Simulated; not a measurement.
# Sr: steps and islands

Aim: for Sr, find the energy of steps or islands on a surface; the parent structure is relaxed first.

The COD cell was measured well above room temperature, so it is larger than a cold one.

Program: an electronic-structure code. Level of theory: DFT PBEsol, scalar-relativistic, plane waves, PAW. These are calculated values, not measurements.

## 1. Starting point

Symmetry: Im-3m, No. 229, cubic system. The conventional cell has a = 4.870 Å, b = 4.870 Å, c = 4.870 Å, α = 90.00°, β = 90.00°, γ = 90.00°. Sr (site symmetry m-3m) is surrounded by 8 Sr at 4.22 Å.

Coordinates:

```cif
data_structure
_symmetry_space_group_name_H-M 'Im-3m'
_symmetry_Int_Tables_number 229
_cell_length_a 4.8700
_cell_length_b 4.8700
_cell_length_c 4.8700
_cell_angle_alpha 90.000
_cell_angle_beta 90.000
_cell_angle_gamma 90.000
_cell_volume 115.50
loop_
_atom_site_label
_atom_site_type_symbol
_atom_site_symmetry_multiplicity
_atom_site_Wyckoff_symbol
_atom_site_fract_x
_atom_site_fract_y
_atom_site_fract_z
_atom_site_occupancy
Sr1 Sr 2 a 0.00000 0.00000 0.00000 1
```

Source of the structure: the Crystallography Open Database.

## 2. Quick check of gap, pressure and forces

The input, input.yaml:

```yaml
crystal:
  lattice:
    - [-2.435, 2.435, 2.435]
    - [2.435, -2.435, 2.435]
    - [2.435, 2.435, -2.435]
  atoms:
    - { symbol: Sr, position: [0.0, 0.0, 0.0] }
basis:
  ecutwfc: 420
kpoints:
  mp_grid: { grid: [6, 6, 6] }
hamiltonian:
  xc: pbesol
scf:
  occupations: { method: gaussian, width: 0.1 }
output:
  forces: true
  stress: true
  eigenvalues: true
```

The run is started by

```bash
$ dft run input.yaml --threads 4 --pin off --max-ram 9216MiB --backend cpu --events-out ev --progress --plain --runs-dir out
```

What it wrote, cut to the lines that bear on the results:

```text
[...]
SCF converged after 6 iterations
Free energy (F): -3492.178030 eV
[...]
E sigma→0 (E₀):  -3492.173524 eV
Entropy (-TS):   -0.009012 eV (-9.012 meV/atom)
Fermi energy:    4.694382 eV
[...]
--- Forces (eV/Å), atoms counted from 1 ---
  atom   1  Sr     0.00000000    -0.00000000     0.00000000
[...]
--- Stress (GPa, compression-positive) ---
       -1.333284       0.000000      -0.000000
       -0.000000      -1.333284       0.000000
        0.000000       0.000000      -1.333284
  P = ⅓ Tr σ = -1.3333 GPa (-13.333 kbar)
--- Band table (eV; the first three rows and the last of 16) ---
  k-point 0: bands = ["-31.9584", "-13.8647", "-13.8647", "-13.8647", "1.0811", "6.9670", "6.9670", "6.9670", "8.2462"]
[...]
```

It took 0.59 s on 4 threads of Arm Neoverse V1, shared host; peak memory 0.27 GiB.

From the probe: pressure -1.3 GPa, largest force 0.00 eV/Å, gap on this mesh none (metal). The gap decides the next run's mesh: 12×12×12 points.

## 3. Relaxing cell and atoms

Edit input.yaml of step 2 so:

```diff
@@ -10,3 +10,3 @@
 kpoints:
-  mp_grid: { grid: [6, 6, 6] }
+  mp_grid: { grid: [12, 12, 12] }
 hamiltonian:
@@ -19 +19,6 @@
   eigenvalues: true
+relax:
+  adjacent_minimum: "off"
+  f_tol: 0.005
+  max_steps: 80
+  cell: { stress_tol: 0.05 }
```

The run is started by

```bash
$ dft run input.yaml --threads 4 --pin off --max-ram 9216MiB --backend cpu --events-out ev --progress --plain --runs-dir out
```

What it wrote:

```text
Warning: RAYON_NUM_THREADS=4 ignored (pool sized by the plan → 4); use --threads N
Engine: dft, aarch64-unknown-linux-gnu
Pseudopotentials: kind: paw
Pseudopotential: Sr, paw, valence charge 10, recommended cutoff 420 eV (normal), Sr.paw
Functional definition: PBEsol
  exchange = pbesol_x
  correlation = pbesol_c
Crystal: 1 atoms, lattice volume = 57.751 Å³
Basis set: ecut = 420 eV, 1157 PW (Γ), exchange–correlation on 60×60×60 points (8 copies of the dense FFT grid, shifted against one another)
Bands: 9, of which v1, the nominal top of the filled ones, is band 5 counted from 1 (4 counted from 0)
Symmetry: 48 space group operations
Space group: Im-3m (ITA 229), of the structure as read, at distance tolerance 3.9e-5 Å
k-points: 72 of 1728
Non-local potential: Sr, projectors of the file, l = 0: 3, l = 1: 2, l = 2: 2
PAW form: soft (Blöchl's): semilocal exchange-correlation on the pseudo side does not see the compensation charge
PAW frozen core: Sr, regenerated for the run's functional, and the local potential with it (the file was generated under x = pbe(κ = 0.804, μ = 0.2195149727645171), c = pbe(β = 0.06672455060314922))
PAW one-centre angular grid: Sr, 110 points (default); XC on 64 Gauss nodes
Initial density: superposition of atomic densities (neutral atoms: chi_scale 0, normalization atom), corrected by the library's trained network
Initial wavefunctions: pseudopotential atomic-orbital guess
Functional: x = pbesol(κ = 0.804, μ = 0.12345679012345678), c = pbesol(β = 0.046)
SCF iter   1: F=—  HF=-3492.182937 eV  |F-HF|=—  |Δ(HF+E_count)|=         —  Δρ=1.24e-3  dr2=3.62e-4  ethr=1.77e-3  ⟨swp⟩=6.7  Hψ=5632  notcnv=0
preconditioner: auto → Kerker (q_TF=auto, 2.037 Å⁻¹)  [metal: Δε(μ)=0.013 eV  Ē_g=3.422 eV  σ=0.100 eV  W_gap=0.07  n_scr=12 (ndim 8)  ℏωp=6.9 eV  f_vac=0.000  D(μ)=1.43/eV (n_scr^D=12)]
SCF iter   2: F=—  HF=-3492.183484 eV  |F-HF|=—  |Δ(HF+E_count)|=   5.47e-4  Δρ=5.50e-4  dr2=8.54e-5  ethr=3.62e-6  ⟨swp⟩=3.2  Hψ=1837  notcnv=0
SCF iter   3: F=—  HF=-3492.183551 eV  |F-HF|=—  |Δ(HF+E_count)|=   6.68e-5  Δρ=1.29e-4  dr2=5.44e-6  ethr=8.54e-7  ⟨swp⟩=1.2  Hψ=670  notcnv=0
iter 4 did not close the SCF: its close was put off for the readings that it lacked (scf_convergence_deferred on its scf_iter line)
SCF iter   4: F=-3492.183554 eV  HF=-3492.183553 eV  |F-HF|=1.26e-7  |Δ(HF+E_count)|=   2.50e-6  Δρ=1.36e-5  dr2=6.16e-8  ethr=5.44e-8  ⟨swp⟩=1.7  Hψ=718  notcnv=0
iter 5 did not close the SCF: its close was put off for the readings that it lacked (scf_convergence_deferred on its scf_iter line)
SCF iter   5: F=-3492.183554 eV  HF=-3492.183554 eV  |F-HF|=4.04e-10  |Δ(HF+E_count)|=   1.29e-7  Δρ=3.52e-6  dr2=4.41e-9  ethr=6.16e-10  ⟨swp⟩=2.8  Hψ=1045  notcnv=0
SCF iter   6: F=-3492.183554 eV  HF=-3492.183554 eV  |F-HF|=2.91e-11  |Δ(HF+E_count)|=  8.69e-10  Δρ=1.25e-6  dr2=2.96e-10  ethr=4.41e-11  ⟨swp⟩=2.7  Hψ=3024  notcnv=0
SCF 1 converged in 6 iterations: F = -3492.183554 eV  dr2 = 2.96e-10
relax step   1: F+E_penalty+E_count = -3492.18355353 eV  Δ(F+E_penalty+E_count) = +0.000e0 eV  max|allowed force component| = 0.000e0 eV/Å  Δτ_max = 0.0000 Å  P = -1.259 GPa  Ω = 57.751 Å³  (6 SCF iters, dr2 threshold 1.00e-7 eV, accepted)
Crystal: 1 atoms, lattice volume = 55.757 Å³
Basis set: ecut = 420 eV, 1061 PW (Γ), exchange–correlation on 60×60×60 points (8 copies of the dense FFT grid, shifted against one another)
Initial density: handed on by an earlier stage of this run
Initial wavefunctions: those handed on with the density
iter 1 solved again at ethr=5.23e-7 eV; its pass at ethr=3.10e-3 eV (dr2=5.23e-5 eV) is discarded
SCF iter   1: F=—  HF=-3492.197499 eV  |F-HF|=—  |Δ(HF+E_count)|=         —  Δρ=3.53e-4  dr2=5.79e-5  ethr=5.23e-7  ⟨swp⟩=3.0  Hψ=6595  notcnv=0
preconditioner: auto → Kerker (q_TF=auto, 2.049 Å⁻¹)  [metal: Δε(μ)=0.013 eV  Ē_g=3.479 eV  σ=0.100 eV  W_gap=0.07  n_scr=12 (ndim 8)  ℏωp=7.0 eV  f_vac=0.000  D(μ)=1.30/eV (n_scr^D=12)]
SCF iter   2: F=—  HF=-3492.197506 eV  |F-HF|=—  |Δ(HF+E_count)|=   6.89e-6  Δρ=2.17e-4  dr2=2.50e-5  ethr=5.23e-7  ⟨swp⟩=1.0  Hψ=648  notcnv=0
SCF iter   3: F=—  HF=-3492.197513 eV  |F-HF|=—  |Δ(HF+E_count)|=   7.15e-6  Δρ=2.83e-5  dr2=7.24e-7  ethr=2.50e-7  ⟨swp⟩=2.0  Hψ=932  notcnv=0
SCF iter   4: F=-3492.197513 eV  HF=-3492.197513 eV  |F-HF|=1.66e-9  |Δ(HF+E_count)|=   4.44e-8  Δρ=3.58e-6  dr2=8.05e-9  ethr=1.00e-9  ⟨swp⟩=7.0  Hψ=4000  notcnv=0
SCF 2 converged in 4 iterations: F = -3492.197513 eV  dr2 = 8.05e-9
relax step   2: F+E_penalty+E_count = -3492.19751338 eV  Δ(F+E_penalty+E_count) = -1.396e-2 eV  max|allowed force component| = 0.000e0 eV/Å  Δτ_max = 0.0000 Å  P = -0.971 GPa  Ω = 55.757 Å³  energy of the carried Pulay correction = +2.405e-5 eV  (4 SCF iters, dr2 threshold 1.00e-7 eV, accepted)
Crystal: 1 atoms, lattice volume = 49.938 Å³
Basis set: ecut = 420 eV, 959 PW (Γ), exchange–correlation on 60×60×60 points (8 copies of the dense FFT grid, shifted against one another)
iter 1 solved again at ethr=3.80e-6 eV; its pass at ethr=3.10e-3 eV (dr2=3.80e-4 eV) is discarded
SCF iter   1: F=—  HF=-3492.212436 eV  |F-HF|=—  |Δ(HF+E_count)|=         —  Δρ=1.14e-3  dr2=4.46e-4  ethr=3.80e-6  ⟨swp⟩=3.0  Hψ=7013  notcnv=0
preconditioner: auto → Kerker (q_TF=auto, 2.087 Å⁻¹)  [metal: Δε(μ)=0.030 eV  Ē_g=3.670 eV  σ=0.100 eV  W_gap=0.17  n_scr=12 (ndim 8)  ℏωp=7.4 eV  f_vac=0.000  D(μ)=1.04/eV (n_scr^D=12)]
SCF iter   2: F=—  HF=-3492.212491 eV  |F-HF|=—  |Δ(HF+E_count)|=   5.45e-5  Δρ=6.74e-4  dr2=1.71e-4  ethr=3.80e-6  ⟨swp⟩=1.0  Hψ=648  notcnv=0
SCF iter   3: F=—  HF=-3492.212555 eV  |F-HF|=—  |Δ(HF+E_count)|=   6.42e-5  Δρ=9.23e-5  dr2=5.32e-6  ethr=1.71e-6  ⟨swp⟩=2.0  Hψ=936  notcnv=0
SCF iter   4: F=—  HF=-3492.212556 eV  |F-HF|=—  |Δ(HF+E_count)|=   1.19e-6  Δρ=1.09e-5  dr2=5.48e-8  ethr=1.00e-9  ⟨swp⟩=5.6  Hψ=4366  notcnv=0
SCF iter   5: F=-3492.212556 eV  HF=-3492.212556 eV  |F-HF|=3.46e-10  |Δ(HF+E_count)|=   1.88e-9  Δρ=1.99e-6  dr2=9.93e-10  ethr=5.48e-10  ⟨swp⟩=3.0  Hψ=2559  notcnv=0
SCF 3 converged in 5 iterations: F = -3492.212556 eV  dr2 = 9.93e-10
relax step   3: F+E_penalty+E_count = -3492.21255603 eV  Δ(F+E_penalty+E_count) = -1.504e-2 eV  max|allowed force component| = 0.000e0 eV/Å  Δτ_max = 0.0000 Å  P = +0.255 GPa  Ω = 49.938 Å³  energy of the carried Pulay correction = +9.935e-5 eV  (5 SCF iters, dr2 threshold 1.00e-7 eV, accepted)
Crystal: 1 atoms, lattice volume = 51.046 Å³
iter 1 solved again at ethr=1.81e-7 eV; its pass at ethr=3.10e-3 eV (dr2=1.81e-5 eV) is discarded
SCF iter   1: F=—  HF=-3492.213295 eV  |F-HF|=—  |Δ(HF+E_count)|=         —  Δρ=2.39e-4  dr2=1.99e-5  ethr=1.81e-7  ⟨swp⟩=3.0  Hψ=6488  notcnv=0
preconditioner: auto → Kerker (q_TF=auto, 2.079 Å⁻¹)  [metal: Δε(μ)=0.043 eV  Ē_g=3.632 eV  σ=0.100 eV  W_gap=0.24  n_scr=12 (ndim 8)  ℏωp=7.4 eV  f_vac=0.000  D(μ)=1.08/eV (n_scr^D=12)]
SCF iter   2: F=—  HF=-3492.213297 eV  |F-HF|=—  |Δ(HF+E_count)|=   2.08e-6  Δρ=1.37e-4  dr2=6.94e-6  ethr=1.81e-7  ⟨swp⟩=1.0  Hψ=648  notcnv=0
SCF iter   3: F=—  HF=-3492.213300 eV  |F-HF|=—  |Δ(HF+E_count)|=   2.67e-6  Δρ=1.99e-5  dr2=2.15e-7  ethr=6.94e-8  ⟨swp⟩=2.0  Hψ=941  notcnv=0
SCF iter   4: F=-3492.213300 eV  HF=-3492.213300 eV  |F-HF|=1.01e-9  |Δ(HF+E_count)|=   1.36e-7  Δρ=2.75e-6  dr2=4.73e-9  ethr=1.00e-9  ⟨swp⟩=6.2  Hψ=3493  notcnv=0
SCF 4 converged in 4 iterations: F = -3492.213300 eV  dr2 = 4.73e-9
relax step   4: F+E_penalty+E_count = -3492.21329986 eV  Δ(F+E_penalty+E_count) = -7.438e-4 eV  max|allowed force component| = 0.000e0 eV/Å  Δτ_max = 0.0000 Å  P = -0.031 GPa  Ω = 51.046 Å³  energy of the carried Pulay correction = +8.440e-5 eV  (4 SCF iters, dr2 threshold 1.00e-7 eV, accepted)
Initial wavefunctions: pseudopotential atomic-orbital guess (no wavefunctions were taken with the density)
iter 1 solved again at ethr=1.07e-7 eV; its pass at ethr=3.10e-3 eV (dr2=1.07e-5 eV) is discarded
SCF iter   1: F=—  HF=-3492.213232 eV  |F-HF|=—  |Δ(HF+E_count)|=         —  Δρ=4.61e-5  dr2=1.40e-7  ethr=1.07e-7  ⟨swp⟩=4.6  Hψ=8083  notcnv=0
preconditioner: auto → Kerker (q_TF=auto, 2.079 Å⁻¹)  [metal: Δε(μ)=0.044 eV  Ē_g=3.632 eV  σ=0.100 eV  W_gap=0.24  n_scr=12 (ndim 8)  ℏωp=7.4 eV  f_vac=0.000  D(μ)=1.08/eV (n_scr^D=12)]
SCF iter   2: F=—  HF=-3492.213230 eV  |F-HF|=—  |Δ(HF+E_count)|=   1.61e-6  Δρ=2.34e-5  dr2=3.54e-8  ethr=1.40e-9  ⟨swp⟩=2.3  Hψ=1003  notcnv=0
SCF iter   3: F=—  HF=-3492.213230 eV  |F-HF|=—  |Δ(HF+E_count)|=   4.91e-8  Δρ=1.15e-6  dr2=4.35e-10  ethr=3.54e-10  ⟨swp⟩=2.8  Hψ=1011  notcnv=0
SCF iter   4: F=—  HF=-3492.213230 eV  |F-HF|=—  |Δ(HF+E_count)|=  4.46e-11  Δρ=2.70e-7  dr2=1.82e-11  ethr=4.35e-12  ⟨swp⟩=2.3  Hψ=993  notcnv=0
SCF iter   5: F=-3492.213230 eV  HF=-3492.213230 eV  |F-HF|=2.73e-12  |Δ(HF+E_count)|=  8.64e-12  Δρ=6.36e-8  dr2=2.39e-12  ethr=1.00e-12  ⟨swp⟩=7.5  Hψ=3528  notcnv=0
SCF 5 converged in 5 iterations: F = -3492.213230 eV  dr2 = 2.39e-12
relax step   5: F+E_penalty+E_count = -3492.21323000 eV  Δ(F+E_penalty+E_count) = +6.986e-5 eV  max|allowed force component| = 0.000e0 eV/Å  Δτ_max = 0.0000 Å  P = -0.031 GPa  Ω = 51.046 Å³  stress off target by 3.14e-2 GPa  SCF on the basis re-selected at this cell (its energy is not comparable with the rows above)  (5 SCF iters)
basis re-selected at this cell: Δ(F+E_penalty+E_count) = +6.986e-5 eV, ΔP = -0.001 GPa vs the last step (what re-selecting the basis moved, of the pressure what is left beyond the Pulay correction that the steps carried, after the strain that the cell walked since its last selection, with what the two solves' SCF thresholds leave and, on support functions, any second-order correction that the steps lacked; it is no measure of the basis error at this ecutwfc). This SCF's stress stands 3.14e-2 GPa from its target on what of the cell is left free (relax.cell.stress_tol is 5.00e-2 GPa) and its largest allowed force component is 0.00e0 eV/Å (relax.f_tol is 5.00e-3 eV/Å): within both
SCF converged after 5 iterations
Free energy (F): -3492.213230 eV
Harris-Foulkes:  -3492.213230 eV  (|F-HF|=2.73e-12)
Internal energy: -3492.207814 eV  (E = F + TS)
E sigma→0 (E₀):  -3492.210522 eV
Entropy (-TS):   -0.005416 eV (-5.416 meV/atom)
Fermi energy:    5.506294 eV
--- Per-component energies (eV) ---
  E_band       = -130.285315
  E_kinetic    = 241.950786
  E_local      = -751.432033  (includes V_loc(G=0)·N_el)
  E_nonlocal   = 204.247971
  E_hartree    = 187.766809
  E_xc         = -169.685959
  E_vxc        = -158.893626  (∫ρ·V_xc dr)
  E_paw        = -2644.570613  (= ΣΔE_a)
  E_vpaw       = -41.692051  (= ΣTr[D̂ρ^β])
  E_aug_tail   = -0.000001  (compensation charges beyond the density's cutoff)
  E_ewald      = -560.619122
  E_core_change = 0.134347  (= ΣΔE_core)
  E_smearing   = -0.005416  (= −TS)
  E_closure    = 0.000000  (closes the sum)
  Σ components = -3492.213230   (vs F -3492.213230, Δ=0.00e0)
--- Forces (eV/Å), atoms counted from 1 ---
  atom   1  Sr    -0.00000000    -0.00000000     0.00000000
  max |Σ_I F_I| component: 4.93e-32 eV/Å
--- Stress (GPa, compression-positive) ---
       -0.031449       0.000000      -0.000000
        0.000000      -0.031449       0.000000
        0.000000       0.000000      -0.031449
  P = ⅓ Tr σ = -0.0314 GPa (-0.314 kbar)
--- Band table (eV; the first three rows and the last of 72) ---
  k-point 0: bands = ["-30.8595", "-12.7423", "-12.7423", "-12.7423", "1.7452", "7.9653", "7.9653", "7.9653", "9.3982"]
  k-point 1: bands = ["-30.8580", "-12.7605", "-12.7481", "-12.7423", "1.8728", "7.8496", "7.8843", "8.0897", "9.2238"]
  k-point 2: bands = ["-30.8540", "-12.8098", "-12.7640", "-12.7424", "2.2416", "7.5402", "7.5685", "8.4577", "9.0582"]
  k-point 71: bands = ["-30.8209", "-12.9275", "-12.9275", "-12.9275", "5.2808", "5.2808", "9.3894", "9.3894", "9.3894"]
--- Relaxed structure (4 steps of the walk, 4 accepted, 1 SCFs on fresh bases) ---
  F+E_penalty+E_count = -3492.21323000 eV   max|allowed force component| = 0.000e0 eV/Å   (the final SCF, on the basis selected at the relaxed cell)
  cell:  # Å, volume = 51.0460 Å³
    - [-2.336866041186008, 2.336866041186008, 2.336866041186008]
    - [2.336866041186008, -2.336866041186008, 2.336866041186008]
    - [2.336866041186008, 2.336866041186008, -2.336866041186008]
  atoms:
    - { symbol: Sr, position: [0.0, 0.0, 0.0] }
```

It took 3.3 s on 4 threads of Arm Neoverse V1, shared host; peak memory 0.33 GiB.

The steps of the relaxation:

```csv
step,energy from step 1 (eV/cell),largest force component (eV/Å),pressure (GPa),volume (Å³)
1,0.0000,0.0000,-1.26,57.75
2,-0.0140,0.0000,-0.97,55.76
3,-0.0290,0.0000,0.26,49.94
4,-0.0297,0.0000,-0.03,51.05
5,-0.0297,0.0000,-0.03,51.05
```

Step 1 is the start. Step 5 repeats the geometry before it on a plane-wave basis chosen anew for that cell, so its energy need not be comparable with the rows above.

Lengths and angles in the start's conventional setting:

|  | before | after | change |
| --- | --- | --- | --- |
| a (Å) | 4.870 | 4.674 | -4.0 % |
| b (Å) | 4.870 | 4.674 | -4.0 % |
| c (Å) | 4.870 | 4.674 | -4.0 % |
| volume (Å³/atom) | 57.75 | 51.05 | -11.6 % |
| shortest distance (Å) | 4.218 | 4.048 | -4.0 % |
| space group (0.01 Å) | Im-3m | Im-3m | same |

Forces and stress were held to the start's 48 operations: a distortion of lower symmetry was not tested.

## 4. Second relaxation

Edit input.yaml of step 3 so:

```diff
@@ -2,5 +2,5 @@
   lattice:
-    - [-2.435, 2.435, 2.435]
-    - [2.435, -2.435, 2.435]
-    - [2.435, 2.435, -2.435]
+    - [-2.3368660412, 2.3368660412, 2.3368660412]
+    - [2.3368660412, -2.3368660412, 2.3368660412]
+    - [2.3368660412, 2.3368660412, -2.3368660412]
   atoms:
@@ -19,2 +19,6 @@
   eigenvalues: true
+  write_density: true
+  write_potential: true
+  elf: true
+  volumetric_format: npy
 relax:
```

The run is started by

```bash
$ dft run input.yaml --threads 4 --pin off --max-ram 9216MiB --backend cpu --events-out ev --progress --plain --runs-dir out
```

What it wrote, cut to the lines that bear on the results:

```text
Warning: RAYON_NUM_THREADS=4 ignored (pool sized by the plan → 4); use --threads N
[...]
[... 3 set-up lines as earlier in the session ...]
[...]
Crystal: 1 atoms, lattice volume = 51.046 Å³
Basis set: ecut = 420 eV, 959 PW (Γ), exchange–correlation on 60×60×60 points (8 copies of the dense FFT grid, shifted against one another)
Bands: 9, of which v1, the nominal top of the filled ones, is band 5 counted from 1 (4 counted from 0)
[... 1 set-up line as earlier in the session ...]
Space group: Im-3m (ITA 229), of the structure as read, at distance tolerance 3.7e-5 Å
k-points: 72 of 1728
[...]
SCF iter   1: F=—  HF=-3492.212753 eV  |F-HF|=—  |Δ(HF+E_count)|=         —  Δρ=1.51e-3  dr2=7.54e-4  ethr=1.77e-3  ⟨swp⟩=6.6  Hψ=5621  notcnv=0
[...]
E sigma→0 (E₀):  -3492.210522 eV
Entropy (-TS):   -0.005416 eV (-5.416 meV/atom)
Fermi energy:    5.506294 eV
[...]
--- Forces (eV/Å), atoms counted from 1 ---
  atom   1  Sr     0.00000000    -0.00000000    -0.00000000
[...]
--- Stress (GPa, compression-positive) ---
       -0.031448       0.000000       0.000000
        0.000000      -0.031448       0.000000
        0.000000      -0.000000      -0.031448
  P = ⅓ Tr σ = -0.0314 GPa (-0.314 kbar)
--- Band table (eV; the first three rows and the last of 72) ---
  k-point 0: bands = ["-30.8595", "-12.7423", "-12.7423", "-12.7423", "1.7452", "7.9653", "7.9653", "7.9653", "9.3982"]
[...]
--- Relaxed structure (1 steps of the walk, 1 accepted, 1 SCFs on fresh bases) ---
  F+E_penalty+E_count = -3492.21323000 eV   max|allowed force component| = 0.000e0 eV/Å   (the final SCF, on the basis selected at the relaxed cell)
  cell:  # Å, volume = 51.0460 Å³
    - [-2.3368660412, 2.3368660412, 2.3368660412]
    - [2.3368660412, -2.3368660412, 2.3368660412]
    - [2.3368660412, 2.3368660412, -2.3368660412]
  atoms:
    - { symbol: Sr, position: [0.0, 0.0, 0.0] }
```

It took 1.5 s on 4 threads of Arm Neoverse V1, shared host; peak memory 0.32 GiB.

The steps of the relaxation:

| step | energy from step 1 (eV/cell) | largest force component (eV/Å) | pressure (GPa) | volume (Å³) |
| --- | --- | --- | --- | --- |
| 1 | 0.0000 | 0.0000 | -0.03 | 51.05 |
| 2 | 0.0000 | 0.0000 | -0.03 | 51.05 |

Step 1 is the start. Step 2 repeats the geometry before it on a plane-wave basis chosen anew for that cell, so its energy need not be comparable with the rows above.

Lengths and angles in the start's conventional setting:

|  | before | after | change |
| --- | --- | --- | --- |
| a (Å) | 4.674 | 4.674 | 0.0 % |
| b (Å) | 4.674 | 4.674 | 0.0 % |
| c (Å) | 4.674 | 4.674 | 0.0 % |
| volume (Å³/atom) | 51.05 | 51.05 | 0.0 % |
| shortest distance (Å) | 4.048 | 4.048 | 0.0 % |
| space group (0.01 Å) | Im-3m | Im-3m | same |

Forces and stress were held to the start's 48 operations: a distortion of lower symmetry was not tested.

The maps below are laid out on this run's own conventional cell (a, b, c = 4.674, 4.674, 4.674 Å).

Density in a lattice plane of the grid's cell (edges 4.67 and 4.67 Å, at 0.000 of the third edge), which holds Sr.

Ten even steps from ' ' (0.04 e/Å³) to '@' (2.70 e/Å³):
```
##%%@@%%==..                          ..==%%@@%%
@@@@%%++--..                          ..--++%%@@
****==--..                              ..--==**
::::....                                  ....::
                                                
                                                
                                                
                                                
                                                
                                                
                                                
                                                
                                                
                                                
                                                
::::....                                  ....::
****==--..                              ..--==**
@@@@%%++--..                          ..--++%%@@
##%%@@%%==..                          ..==%%@@%%
--**@@%%++::                          ::++%%@@**
```
Columns run along the first of these edges and rows up along the second, over one cell in 24 and 20 even steps from the bottom left corner. Atoms in the plane (fractional): Sr at (0.00, 0.00).

ELF in the same plane.

Ten even steps from '0' (0.00) to '9' (0.86):
```
237998411245654211489973
789996211245654211269998
999973101246664210137999
987531012356665321013678
443110113456665431101134
111111234566666543211111
111122345666666654322111
333344556666666665544333
555556666666666666665555
666666666666666666666666
555556666666666666665555
333344556666666665544333
111122345666666654322111
111111234566666543211111
443110113456665431101134
987631012356665321013578
999973101246664210137999
789996211245654211269998
237998411245654211489973
016998411135653111489961
```
Columns run along the first of these edges and rows up along the second, over one cell in 24 and 20 even steps from the bottom left corner. Atoms in the plane (fractional): Sr at (0.00, 0.00).

Both are smooth fields of the valence electrons: close to the nuclei they are not physical.

Outside the cores ELF peaks at 0.57 between the atoms, 2.6 Å from Sr.

(Part 1 of 2 ends here.)
